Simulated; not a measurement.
# YF4: from a guess to a relaxed structure, part 2 of 4

Aim: relax a trial structure of YF4 and see where it ends.

DFT PBE, scalar-relativistic, plane waves, PAW. Earlier steps stand in the parts before.

### Step 4. Rough relaxation on the coarse mesh

File input.yaml:

```yaml
crystal:
  lattice:
    - [2.82456513, 0.0, 0.0]
    - [-1.41228257, 2.44614516, 0.0]
    - [0.0, 0.0, 9.0823366]
  atoms:
    - { symbol: "Y", position: [0.0, 0.0, 0.0] }
    - { symbol: F, position: [0.33333333, 0.66666667, 0.86585528], spin: 1.0 }
    - { symbol: F, position: [0.33333333, 0.66666667, 0.37679535], spin: 1.0 }
    - { symbol: F, position: [0.66666667, 0.33333333, 0.13414472], spin: 1.0 }
    - { symbol: F, position: [0.66666667, 0.33333333, 0.62320465], spin: 1.0 }
basis:
  ecutwfc: 420
kpoints:
  mp_grid: { grid: [6, 6, 2] }
hamiltonian:
  xc: pbe
scf:
  occupations: { method: gaussian, width: 0.1 }
  lower_state_search: "off"
output:
  forces: true
  stress: true
  eigenvalues: true
  populations: true
magnetization:
  spin_polarized: true
relax:
  adjacent_minimum: "off"
  f_tol: 0.04
  max_steps: 70
  cell: { stress_tol: 0.4 }
```

Started as:

```bash
$ dft run input.yaml --threads 1 --pin off --max-ram 2560MiB --backend cpu --events-out ev --progress --plain --runs-dir out
```

The program printed:

```text
Warning: RAYON_NUM_THREADS=1 ignored (pool sized by the plan → 1); use --threads N
Engine: dft, x86_64-unknown-linux-gnu
Pseudopotentials: kind: paw
Pseudopotential: Y, paw, valence charge 11, recommended cutoff 420 eV (normal), Y.paw
Pseudopotential: F, paw, valence charge 7, recommended cutoff 420 eV (normal), F.paw
Functional definition: PBE
  parameter kappa = 0.804
  parameter beta = 0.06672455060314922
  exchange = pbe_x(kappa = kappa, mu = beta*pi^2/3)
  correlation = pbe_c(beta = beta)
Crystal: 5 atoms, lattice volume = 62.753 Å³
Basis set: ecut = 420 eV, 1255 PW (Γ), exchange–correlation on 40×40×128 points (8 copies of the dense FFT grid, shifted against one another)
Bands: 27, of which v1, the nominal top of the filled ones, is band 20 counted from 1 (19 counted from 0)
Symmetry: 12 space group operations
Space group: P-3m1 (ITA 164), of the structure as read, at distance tolerance 4.0e-5 Å
Magnetic group: BNS 164.85 (UNI 1315), of the structure as read, at distance tolerance 4.0e-5 Å
k-points: 14 of 72
Non-local potential: Y, projectors of the file, l = 0: 3, l = 1: 2, l = 2: 2, l = 3: 1
Non-local potential: F, projectors of the file, l = 0: 2, l = 1: 2, l = 2: 1
PAW form: soft (Blöchl's): semilocal exchange-correlation on the pseudo side does not see the compensation charge
PAW one-centre angular grid: Y, 590 points (default); XC on 64 Gauss nodes
PAW one-centre angular grid: F, 110 points (default); XC on 64 Gauss nodes
Starting moments: Σ|m| = 4 μB on 4 of 5 sites
Initial wavefunctions: pseudopotential atomic-orbital guess
Functional: x = pbe(κ = 0.804, μ = 0.2195149727645171), c = pbe(β = 0.06672455060314922)
SCF iter   1: F=—  HF=-7104.208211 eV  |F-HF|=—  |Δ(HF+E_count)|=         —  Δρ=3.12e-1 (↑2.34e-1 ↓3.12e-1)  dr2=7.86e2  dr2_m=3.19e0  M=3.590 μB ∫|m|=3.727 μB  β_m=0.30  ethr=3.10e-3  ⟨swp⟩=8.4  Hψ=4207  notcnv=0
preconditioner: auto → none  [metal: Δε(μ)=0.037 eV  Ē_g=11.298 eV  σ=0.100 eV  W_gap=0.20  n_scr=6 (ndim 8)  ℏωp=24.4 eV  f_vac=0.126  D(μ)=8.56/eV (n_scr^D=134)  sad-step TF]
SCF iter   2: F=—  HF=-7080.128960 eV  |F-HF|=—  |Δ(HF+E_count)|=    2.41e1  Δρ=1.38e-1 (↑9.70e-2 ↓1.38e-1)  dr2=1.99e1  dr2_m=1.89e0  M=1.027 μB ∫|m|=1.389 μB  β_m=0.30  ethr=3.10e-3  ⟨swp⟩=3.9  Hψ=2038  notcnv=0  defer=20
SCF iter   3: F=—  HF=-7077.867359 eV  |F-HF|=—  |Δ(HF+E_count)|=    2.26e0  Δρ=8.72e-2 (↑4.04e-2 ↓8.72e-2)  dr2=1.22e1  dr2_m=1.10e0  M=1.000 μB ∫|m|=1.254 μB  β_m=0.30  ethr=3.10e-3  ⟨swp⟩=3.2  Hψ=1885  notcnv=0  defer=45
SCF iter   4: F=—  HF=-7077.255520 eV  |F-HF|=—  |Δ(HF+E_count)|=   6.12e-1  Δρ=5.16e-2 (↑3.21e-2 ↓5.16e-2)  dr2=9.07e0  dr2_m=5.95e-1  M=1.000 μB ∫|m|=1.214 μB  β_m=0.30  ethr=3.10e-3  ⟨swp⟩=2.0  Hψ=1564  notcnv=0  defer=46
SCF iter   5: F=—  HF=-7076.624931 eV  |F-HF|=—  |Δ(HF+E_count)|=   6.31e-1  Δρ=3.90e-2 (↑2.54e-2 ↓3.90e-2)  dr2=7.13e0  dr2_m=3.22e-1  M=1.007 μB ∫|m|=1.186 μB  β_m=0.30  ethr=3.10e-3  ⟨swp⟩=1.9  Hψ=785  notcnv=0  defer=46
SCF iter   6: F=—  HF=-7096.134453 eV  |F-HF|=—  |Δ(HF+E_count)|=    1.95e1  Δρ=2.39e-1 (↑1.68e-1 ↓2.39e-1)  dr2=4.74e2  dr2_m=9.40e-1  M=2.553 μB ∫|m|=2.688 μB  β_m=0.30  ethr=3.10e-3  ⟨swp⟩=3.5  Hψ=1898  notcnv=0  defer=36
SCF iter   7: F=—  HF=-7076.286462 eV  |F-HF|=—  |Δ(HF+E_count)|=    1.98e1  Δρ=2.00e-2 (↑1.15e-2 ↓2.00e-2)  dr2=5.37e-1  dr2_m=1.09e-1  M=1.468 μB ∫|m|=1.544 μB  β_m=0.30  ethr=3.10e-3  ⟨swp⟩=3.2  Hψ=1618  notcnv=0  defer=28
SCF iter   8: F=—  HF=-7076.292396 eV  |F-HF|=—  |Δ(HF+E_count)|=   5.93e-3  Δρ=2.98e-2 (↑9.70e-3 ↓2.98e-2)  dr2=1.90e0  dr2_m=1.78e-1  M=1.969 μB ∫|m|=2.001 μB  β_m=0.30  ethr=1.38e-3  ⟨swp⟩=2.0  Hψ=1046  notcnv=0  defer=42
Mixer restart at iter 8: flushing history
spin-set hold released at iteration 8 (site moments contracting): the magnetisation degrees of freedom join the quasi-Newton model from the next iteration; the mixer history was flushed
SCF iter   9: F=—  HF=-7078.052267 eV  |F-HF|=—  |Δ(HF+E_count)|=    1.76e0  Δρ=5.48e-2 (↑1.92e-2 ↓5.48e-2)  dr2=1.05e1  dr2_m=2.98e-1  M=1.000 μB ∫|m|=1.099 μB  β_m=0.18  ethr=1.38e-3  ⟨swp⟩=2.6  Hψ=1448  notcnv=0  defer=49  recentre
SCF iter  10: F=—  HF=-7076.406276 eV  |F-HF|=—  |Δ(HF+E_count)|=    1.65e0  Δρ=3.12e-2 (↑1.29e-2 ↓3.12e-2)  dr2=3.46e0  dr2_m=1.37e-1  M=1.175 μB ∫|m|=1.286 μB  β_m=0.05  ethr=1.38e-3  ⟨swp⟩=2.5  Hψ=1328  notcnv=0  defer=41
SCF iter  11: F=—  HF=-7076.302593 eV  |F-HF|=—  |Δ(HF+E_count)|=   1.04e-1  Δρ=1.39e-2 (↑9.03e-3 ↓1.39e-2)  dr2=2.76e-1  dr2_m=5.50e-2  M=1.495 μB ∫|m|=1.567 μB  β_m=0.41  ethr=1.38e-3  ⟨swp⟩=1.0  Hψ=980  notcnv=0  defer=29
SCF iter  12: F=—  HF=-7076.594700 eV  |F-HF|=—  |Δ(HF+E_count)|=   2.92e-1  Δρ=4.68e-2 (↑1.09e-2 ↓4.68e-2)  dr2=6.69e0  dr2_m=3.27e-1  M=2.174 μB ∫|m|=2.229 μB  β_m=0.27  ethr=7.08e-4  ⟨swp⟩=2.5  Hψ=1052  notcnv=0  defer=41  recentre
SCF iter  13: F=—  HF=-7076.318644 eV  |F-HF|=—  |Δ(HF+E_count)|=   2.76e-1  Δρ=8.90e-3 (↑5.03e-3 ↓8.90e-3)  dr2=1.91e-1  dr2_m=1.80e-2  M=1.497 μB ∫|m|=1.574 μB  β_m=0.39  ethr=7.08e-4  ⟨swp⟩=1.6  Hψ=1008  notcnv=0  defer=45
SCF iter  14: F=—  HF=-7076.369537 eV  |F-HF|=—  |Δ(HF+E_count)|=   5.09e-2  Δρ=2.25e-2 (↑5.37e-3 ↓2.25e-2)  dr2=1.65e0  dr2_m=6.62e-2  M=1.265 μB ∫|m|=1.405 μB  β_m=0.36  ethr=4.90e-4  ⟨swp⟩=1.0  Hψ=906  notcnv=0  defer=44  recentre
SCF iter  15: F=—  HF=-7076.311658 eV  |F-HF|=—  |Δ(HF+E_count)|=   5.79e-2  Δρ=4.88e-3 (↑1.25e-3 ↓4.88e-3)  dr2=8.57e-2  dr2_m=2.97e-3  M=1.501 μB ∫|m|=1.592 μB  β_m=0.68  ethr=4.90e-4  ⟨swp⟩=1.4  Hψ=784  notcnv=0  defer=44
SCF iter  16: F=—  HF=-7076.310399 eV  |F-HF|=—  |Δ(HF+E_count)|=   1.26e-3  Δρ=8.09e-3 (↑1.11e-3 ↓8.09e-3)  dr2=1.80e-1  dr2_m=9.06e-3  M=1.619 μB ∫|m|=1.789 μB  β_m=0.48  ethr=2.20e-4  ⟨swp⟩=1.0  Hψ=924  notcnv=0  defer=44
SCF iter  17: F=—  HF=-7076.307360 eV  |F-HF|=—  |Δ(HF+E_count)|=   3.04e-3  Δρ=1.20e-3 (↑5.10e-4 ↓1.20e-3)  dr2=3.99e-3  dr2_m=2.36e-4  M=1.520 μB ∫|m|=1.668 μB  β_m=0.65  ethr=2.20e-4  ⟨swp⟩=1.0  Hψ=711  notcnv=0  defer=44
SCF iter  18: F=—  HF=-7076.307409 eV  |F-HF|=—  |Δ(HF+E_count)|=   4.95e-5  Δρ=1.55e-3 (↑1.94e-4 ↓1.55e-3)  dr2=3.42e-3  dr2_m=3.96e-4  M=1.533 μB ∫|m|=1.709 μB  β_m=0.83  ethr=1.02e-5  ⟨swp⟩=1.0  Hψ=711  notcnv=0  defer=44
SCF iter  19: F=—  HF=-7076.307582 eV  |F-HF|=—  |Δ(HF+E_count)|=   1.73e-4  Δρ=1.87e-3 (↑1.12e-4 ↓1.87e-3)  dr2=6.21e-3  dr2_m=5.35e-4  M=1.529 μB ∫|m|=1.723 μB  β_m=0.50  ethr=8.76e-6  ⟨swp⟩=1.0  Hψ=729  notcnv=0  defer=44
SCF iter  20: F=—  HF=-7076.308046 eV  |F-HF|=—  |Δ(HF+E_count)|=   4.64e-4  Δρ=2.33e-3 (↑2.44e-4 ↓2.33e-3)  dr2=1.63e-2  dr2_m=8.32e-4  M=1.517 μB ∫|m|=1.758 μB  β_m=0.26  ethr=8.76e-6  ⟨swp⟩=1.1  Hψ=713  notcnv=0  defer=44  recentre
SCF iter  21: F=—  HF=-7076.307697 eV  |F-HF|=—  |Δ(HF+E_count)|=   3.48e-4  Δρ=1.22e-3 (↑1.29e-4 ↓1.22e-3)  dr2=3.75e-3  dr2_m=2.12e-4  M=1.514 μB ∫|m|=1.731 μB  β_m=0.36  ethr=8.76e-6  ⟨swp⟩=1.0  Hψ=720  notcnv=0  defer=44
SCF iter  22: F=—  HF=-7076.307103 eV  |F-HF|=—  |Δ(HF+E_count)|=   5.94e-4  Δρ=6.75e-4 (↑6.75e-4 ↓6.22e-4)  dr2=1.22e-4  dr2_m=2.36e-4  M=1.501 μB ∫|m|=1.727 μB  β_m=0.30  ethr=8.76e-6  ⟨swp⟩=1.4  Hψ=745  notcnv=0  defer=44
SCF iter  23: F=—  HF=-7076.307632 eV  |F-HF|=—  |Δ(HF+E_count)|=   5.29e-4  Δρ=6.91e-4 (↑2.21e-4 ↓6.91e-4)  dr2=1.52e-3  dr2_m=6.95e-5  M=1.505 μB ∫|m|=1.732 μB  β_m=0.30  ethr=3.14e-7  ⟨swp⟩=2.1  Hψ=1298  notcnv=0  defer=44
SCF iter  24: F=—  HF=-7076.307611 eV  |F-HF|=—  |Δ(HF+E_count)|=   2.16e-5  Δρ=1.70e-4 (↑1.25e-4 ↓1.70e-4)  dr2=8.85e-5  dr2_m=8.32e-6  M=1.505 μB ∫|m|=1.719 μB  β_m=0.49  ethr=3.14e-7  ⟨swp⟩=1.0  Hψ=719  notcnv=0  defer=44
SCF iter  25: F=—  HF=-7076.307698 eV  |F-HF|=—  |Δ(HF+E_count)|=   8.75e-5  Δρ=3.71e-5 (↑2.64e-5 ↓3.71e-5)  dr2=4.06e-6  dr2_m=2.31e-7  M=1.507 μB ∫|m|=1.713 μB  β_m=0.50  ethr=2.27e-7  ⟨swp⟩=2.0  Hψ=772  notcnv=0  defer=44
SCF iter  26: F=—  HF=-7076.307698 eV  |F-HF|=—  |Δ(HF+E_count)|=   3.04e-7  Δρ=5.24e-5 (↑1.74e-5 ↓5.24e-5)  dr2=8.15e-6  dr2_m=4.24e-7  M=1.507 μB ∫|m|=1.711 μB  β_m=0.50  ethr=1.04e-8  ⟨swp⟩=2.0  Hψ=964  notcnv=0  defer=44
SCF iter  27: F=-7076.307698 eV  HF=-7076.307698 eV  |F-HF|=1.30e-9  |Δ(HF+E_count)|=   7.53e-8  Δρ=2.29e-6 (↑2.29e-6 ↓1.63e-6)  dr2=1.04e-9  dr2_m=1.75e-9  M=1.506 μB ∫|m|=1.712 μB  ethr=2.56e-10  ⟨swp⟩=9.9  Hψ=3651  notcnv=0
SCF 1 converged in 27 iterations: F = -7076.307698 eV  dr2 = 1.04e-9
relax step   1: F+E_penalty+E_count = -7076.30769844 eV  Δ(F+E_penalty+E_count) = +0.000e0 eV  max|allowed force component| = 4.305e0 eV/Å  Δτ_max = 0.0000 Å  P = +44.529 GPa  Ω = 62.753 Å³  (27 SCF iters, dr2 threshold 1.00e-7 eV, accepted)
[... from here on, the SCF cycles and remarks between the steps are left out ...]
relax step   2: F+E_penalty+E_count = -7078.16722525 eV  Δ(F+E_penalty+E_count) = -1.860e0 eV  max|allowed force component| = 9.817e-1 eV/Å  Δτ_max = 0.0593 Å  P = +19.121 GPa  Ω = 69.489 Å³  energy of the carried Pulay correction = -2.908e-2 eV  (16 SCF iters, dr2 threshold 5.00e-7 eV, accepted)
relax step   3: F+E_penalty+E_count = -7079.00809323 eV  Δ(F+E_penalty+E_count) = -8.409e-1 eV  max|allowed force component| = 2.670e-1 eV/Å  Δτ_max = 0.0191 Å  P = +7.408 GPa  Ω = 75.166 Å³  energy of the carried Pulay correction = -5.139e-2 eV  (17 SCF iters, dr2 threshold 5.00e-7 eV, accepted)
relax step   4: F+E_penalty+E_count = -7079.70249803 eV  Δ(F+E_penalty+E_count) = -6.944e-1 eV  max|allowed force component| = 7.651e-1 eV/Å  Δτ_max = 0.0502 Å  P = -1.164 GPa  Ω = 78.256 Å³  energy of the carried Pulay correction = -6.279e-2 eV  (21 SCF iters, dr2 threshold 5.00e-7 eV, accepted)
relax step   5: F+E_penalty+E_count = -7080.42271441 eV  Δ(F+E_penalty+E_count) = -7.202e-1 eV  max|allowed force component| = 1.244e0 eV/Å  Δτ_max = 0.0731 Å  P = -4.251 GPa  Ω = 77.373 Å³  energy of the carried Pulay correction = -5.958e-2 eV  (15 SCF iters, dr2 threshold 5.00e-7 eV, accepted)
relax step   6: F+E_penalty+E_count = -7081.22907705 eV  Δ(F+E_penalty+E_count) = -8.064e-1 eV  max|allowed force component| = 1.047e0 eV/Å  Δτ_max = 0.0786 Å  P = -5.789 GPa  Ω = 75.671 Å³  energy of the carried Pulay correction = -5.329e-2 eV  (9 SCF iters, dr2 threshold 5.00e-7 eV, accepted)
relax step   7: F+E_penalty+E_count = -7081.84048834 eV  Δ(F+E_penalty+E_count) = -6.114e-1 eV  max|allowed force component| = 7.650e-1 eV/Å  Δτ_max = 0.0736 Å  P = -3.292 GPa  Ω = 72.337 Å³  energy of the carried Pulay correction = -4.050e-2 eV  (9 SCF iters, dr2 threshold 5.00e-7 eV, accepted)
relax step   8: F+E_penalty+E_count = -7082.25885950 eV  Δ(F+E_penalty+E_count) = -4.184e-1 eV  max|allowed force component| = 4.628e-1 eV/Å  Δτ_max = 0.0599 Å  P = -0.957 GPa  Ω = 68.848 Å³  energy of the carried Pulay correction = -2.644e-2 eV  (9 SCF iters, dr2 threshold 5.00e-7 eV, accepted)
relax step   9: F+E_penalty+E_count = -7082.49150001 eV  Δ(F+E_penalty+E_count) = -2.326e-1 eV  max|allowed force component| = 1.628e-1 eV/Å  Δτ_max = 0.0323 Å  P = -0.150 GPa  Ω = 65.493 Å³  energy of the carried Pulay correction = -1.220e-2 eV  (9 SCF iters, dr2 threshold 5.00e-7 eV, accepted)
relax step  10: F+E_penalty+E_count = -7082.59864920 eV  Δ(F+E_penalty+E_count) = -1.071e-1 eV  max|allowed force component| = 2.249e-1 eV/Å  Δτ_max = 0.0303 Å  P = +0.236 GPa  Ω = 61.810 Å³  energy of the carried Pulay correction = +4.321e-3 eV  (11 SCF iters, dr2 threshold 5.00e-7 eV, accepted)
relax step  11: F+E_penalty+E_count = -7082.63418418 eV  Δ(F+E_penalty+E_count) = -3.553e-2 eV  max|allowed force component| = 1.471e-1 eV/Å  Δτ_max = 0.1599 Å  P = +1.192 GPa  Ω = 57.948 Å³  energy of the carried Pulay correction = +2.272e-2 eV  (11 SCF iters, dr2 threshold 5.00e-7 eV, accepted)
relax step  12: F+E_penalty+E_count = -7082.64109611 eV  Δ(F+E_penalty+E_count) = -6.912e-3 eV  max|allowed force component| = 7.249e-3 eV/Å  Δτ_max = 0.0123 Å  P = -0.083 GPa  Ω = 59.143 Å³  energy of the carried Pulay correction = +1.690e-2 eV  (8 SCF iters, dr2 threshold 5.00e-7 eV, accepted)
relax step  13: F+E_penalty+E_count = -7083.98074729 eV  Δ(F+E_penalty+E_count) = -1.340e0 eV  max|allowed force component| = 5.125e-2 eV/Å  Δτ_max = 0.0000 Å  P = +21.215 GPa  Ω = 59.143 Å³  stress off target by 3.14e1 GPa  SCF on the basis re-selected at this cell (its energy is not comparable with the rows above)  (11 SCF iters)
relax step  14: F+E_penalty+E_count = -7084.66769186 eV  Δ(F+E_penalty+E_count) = -6.869e-1 eV  max|allowed force component| = 1.684e-1 eV/Å  Δτ_max = 0.0942 Å  P = +10.343 GPa  Ω = 62.196 Å³  energy of the carried Pulay correction = -1.456e-2 eV  (11 SCF iters, dr2 threshold 5.00e-7 eV, accepted)
relax step  15: F+E_penalty+E_count = -7084.93732746 eV  Δ(F+E_penalty+E_count) = -2.696e-1 eV  max|allowed force component| = 6.659e-2 eV/Å  Δτ_max = 0.1382 Å  P = +1.717 GPa  Ω = 65.504 Å³  energy of the carried Pulay correction = -2.959e-2 eV  (11 SCF iters, dr2 threshold 5.00e-7 eV, accepted)
relax step  16: F+E_penalty+E_count = -7084.94183164 eV  Δ(F+E_penalty+E_count) = -4.504e-3 eV  max|allowed force component| = 5.785e-2 eV/Å  Δτ_max = 0.0613 Å  P = +0.216 GPa  Ω = 66.399 Å³  energy of the carried Pulay correction = -3.356e-2 eV  (8 SCF iters, dr2 threshold 5.00e-7 eV, accepted)
relax step  17: F+E_penalty+E_count = -7084.94195818 eV  Δ(F+E_penalty+E_count) = -1.265e-4 eV  max|allowed force component| = 1.206e-2 eV/Å  Δτ_max = 0.0090 Å  P = +0.019 GPa  Ω = 66.486 Å³  energy of the carried Pulay correction = -3.395e-2 eV  (6 SCF iters, dr2 threshold 2.09e-7 eV, accepted)
relax step  18: F+E_penalty+E_count = -7085.09335186 eV  Δ(F+E_penalty+E_count) = -1.514e-1 eV  max|allowed force component| = 1.500e-2 eV/Å  Δτ_max = 0.0000 Å  P = +3.431 GPa  Ω = 66.486 Å³  stress off target by 4.77e0 GPa  SCF on the basis re-selected at this cell (its energy is not comparable with the rows above)  (9 SCF iters)
relax step  19: F+E_penalty+E_count = -7085.11435927 eV  Δ(F+E_penalty+E_count) = -2.101e-2 eV  max|allowed force component| = 1.061e-2 eV/Å  Δτ_max = 0.0286 Å  P = +0.969 GPa  Ω = 68.223 Å³  energy of the carried Pulay correction = -9.125e-3 eV  (8 SCF iters, dr2 threshold 5.00e-7 eV, accepted)
relax step  20: F+E_penalty+E_count = -7085.10752040 eV  Δ(F+E_penalty+E_count) = +6.839e-3 eV  max|allowed force component| = 1.604e-2 eV/Å  Δτ_max = 0.0527 Å  P = +0.068 GPa  Ω = 69.855 Å³  energy of the carried Pulay correction = -1.936e-2 eV  (8 SCF iters, dr2 threshold 5.00e-7 eV, accepted)
relax step  21: F+E_penalty+E_count = -7085.12920614 eV  Δ(F+E_penalty+E_count) = -2.169e-2 eV  max|allowed force component| = 1.691e-2 eV/Å  Δτ_max = 0.0000 Å  P = +0.250 GPa  Ω = 69.855 Å³  stress off target by 3.24e-1 GPa  SCF on the basis re-selected at this cell (its energy is not comparable with the rows above)  (7 SCF iters)
basis re-selected at this cell: Δ(F+E_penalty+E_count) = -2.169e-2 eV, ΔP = +0.182 GPa vs the last step (what re-selecting the basis moved, of the pressure what is left beyond the Pulay correction that the steps carried, after the strain that the cell walked since its last selection, with what the two solves' SCF thresholds leave and, on support functions, any second-order correction that the steps lacked; it is no measure of the basis error at this ecutwfc). This SCF's stress stands 3.24e-1 GPa from its target on what of the cell is left free (relax.cell.stress_tol is 4.00e-1 GPa) and its largest allowed force component is 1.69e-2 eV/Å (relax.f_tol is 4.00e-2 eV/Å): within both
SCF converged after 7 iterations
Magnetization: 1.0000 μB (20.0000 up, 19.0000 down)
Absolute magnetization: 1.0614 μB (∫|ρ↑−ρ↓|, with the PAW one-centre terms)
Spin contamination: 0.0023 ħ² per cell (⟨S²⟩ above its minimum at these occupations)
Per-site moments (μB) at R_I (Å): [(-0.005383902944560094, 0.9444766732937884), (0.09299321403309474, 0.9444766732937886), (0.4096900921539089, 0.9710175678789342), (0.09299321403309467, 0.9444766732937884), (0.40969009215390845, 0.9710175678789335)]
Free energy (F): -7085.129206 eV
Harris-Foulkes:  -7085.129206 eV  (|F-HF|=3.30e-10)
Internal energy: -7085.104116 eV  (E = F + TS)
E sigma→0 (E₀):  -7085.116661 eV
Entropy (-TS):   -0.025090 eV (-5.018 meV/atom)
Fermi energy:    3.038279 eV
--- Per-component energies (eV) ---
  E_band       = -299.007857
  E_kinetic    = 1123.651115
  E_local      = -3272.152662  (includes V_loc(G=0)·N_el)
  E_nonlocal   = 343.542693
  E_hartree    = 1213.657131
  E_xc         = -491.121271
  E_vxc        = -606.160061  (∫ρ·V_xc dr)
  E_paw        = -3625.688492  (= ΣΔE_a)
  E_vpaw       = -315.210827  (= ΣTr[D̂ρ^β])
  E_aug_tail   = 0.008190  (compensation charges beyond the density's cutoff)
  E_ewald      = -2377.000820
  E_smearing   = -0.025090  (= −TS)
  E_closure    = -0.000000  (closes the sum)
  Σ components = -7085.129206   (vs F -7085.129206, Δ=0.00e0)
--- Forces (eV/Å), atoms counted from 1 ---
  atom   1  Y      0.00000000    -0.00000000     0.00000000
  atom   2  F      0.00000000    -0.00000000    -0.01690878
  atom   3  F      0.00000000     0.00000000     0.00255838
  atom   4  F     -0.00000000     0.00000000     0.01690878
  atom   5  F     -0.00000000    -0.00000000    -0.00255838
  max |Σ_I F_I| component: 2.31e-18 eV/Å
--- Stress (GPa, compression-positive) ---
        0.323725       0.000000       0.000000
        0.000000       0.323725      -0.000000
        0.000000      -0.000000       0.103855
  P = ⅓ Tr σ = 0.2504 GPa (2.504 kbar)
--- Band table (eV; the first three rows and the last of 28) ---
  k-point 0 ↑: bands = ["-37.5332", "-19.0767", "-18.6821", "-17.3289", "-17.3289", "-17.1763", "-16.8921", "-16.6189", "-1.8028", "-1.8028", "-0.5004", "-0.2309", "0.7244", "0.7244", "1.4763", "1.9112", "1.9112", "2.1876", "2.1876", "2.3466", "8.8187", "9.4895", "9.4895", "11.8489", "12.6853", "12.6853", "15.2920"]
[... 3 lines left out ...]
--- Relaxed structure (18 steps of the walk, 18 accepted, 3 SCFs on fresh bases) ---
  F+E_penalty+E_count = -7085.12920614 eV   max|allowed force component| = 1.691e-2 eV/Å   (the final SCF, on the basis selected at the relaxed cell)
  cell:  # Å, volume = 69.8553 Å³
    - [3.831049758673328, 3.915394962231239e-9, 1.7667452010794695e-33]
    - [-1.9155248827274953, 3.3177864122156473, -3.490245799289213e-18]
    - [1.324430681410823e-26, -1.2958996752208185e-17, 5.495831219575479]
  atoms:
    - { symbol: Y, position: [-2.671942227106698e-34, -5.82298101218144e-35, 1.833597024952516e-18] }
    - { symbol: F, position: [0.3333333333333333, 0.6666666666666666, 0.8923319217471004] }
    - { symbol: F, position: [0.3333333333333333, 0.6666666666666666, 0.3206532963832453] }
    - { symbol: F, position: [0.6666666666666666, 0.3333333333333333, 0.10766807825289944] }
    - { symbol: F, position: [0.6666666666666666, 0.3333333333333333, 0.6793467036167548] }
--- Löwdin populations: 5 sites ---
  site symbol       q [e]    m [muB]
     0      Y      9.4503    -0.0272
     1      F      7.3712     0.0937
     2      F      7.3575     0.4235
     3      F      7.3712     0.0937
     4      F      7.3575     0.4235
  spilling = 0.002367 (of n_electrons = 39.000000)
```

Run time: 24 s. Hardware: 1 thread of AMD EPYC 9R45 (Zen 5), shared host; peak memory 0.38 GiB.

Relaxation path:

```
step  energy from step 1 (eV/cell)  largest force component (eV/Å)  pressure (GPa)  volume (Å³)
   1                        0.0000                          4.3053           44.53        62.75
   2                       -1.8595                          0.9817           19.12        69.49
   3                       -2.7004                          0.2670            7.41        75.17
   4                       -3.3948                          0.7651           -1.16        78.26
   5                       -4.1150                          1.2436           -4.25        77.37
   6                       -4.9214                          1.0467           -5.79        75.67
   7                       -5.5328                          0.7650           -3.29        72.34
   8                       -5.9512                          0.4628           -0.96        68.85
   9                       -6.1838                          0.1628           -0.15        65.49
  10                       -6.2910                          0.2249            0.24        61.81
  11                       -6.3265                          0.1471            1.19        57.95
  12                       -6.3334                          0.0072           -0.08        59.14
  13                       -7.6730                          0.0513           21.21        59.14
  14                       -8.3600                          0.1684           10.34        62.20
  15                       -8.6296                          0.0666            1.72        65.50
  16                       -8.6341                          0.0579            0.22        66.40
  17                       -8.6343                          0.0121            0.02        66.49
  18                       -8.7857                          0.0150            3.43        66.49
  19                       -8.8067                          0.0106            0.97        68.22
  20                       -8.7998                          0.0160            0.07        69.86
  21                       -8.8215                          0.0169            0.25        69.86
```

Step 1 is the start. Steps 13, 18, 21 each repeat the geometry before them on a plane-wave basis chosen anew, so the energy can jump there without any move. The walk judges its steps with a correction for the finite basis (Pulay term) that this column leaves out, so accepted steps can climb here and lower ones be refused.

|  | before | after | change |
| --- | --- | --- | --- |
| a (Å) | 2.825 | 3.831 | +35.6 % |
| b (Å) | 2.825 | 3.831 | +35.6 % |
| c (Å) | 9.082 | 5.496 | -39.5 % |
| volume (Å³/atom) | 12.55 | 13.97 | +11.3 % |
| shortest distance (Å) | 2.036 | 2.290 | +12.5 % |
| space group (0.01 Å) | P-3m1 | P-3m1 | same |

The end holds layers, chains or molecules that no bond joins, and this functional has no dispersion term, so the space between them comes out too large.

Forces and stress were held to the start's 12 operations: a distortion of lower symmetry was not tested.

Per atom:

```tsv
atom	moment in the atom's sphere (μB)	Löwdin electrons
Y1	-0.01	9.45
F2	0.09	7.37
F3	0.41	7.36
F4	0.09	7.37
F5	0.41	7.36
```

[end of part 2 of 4]
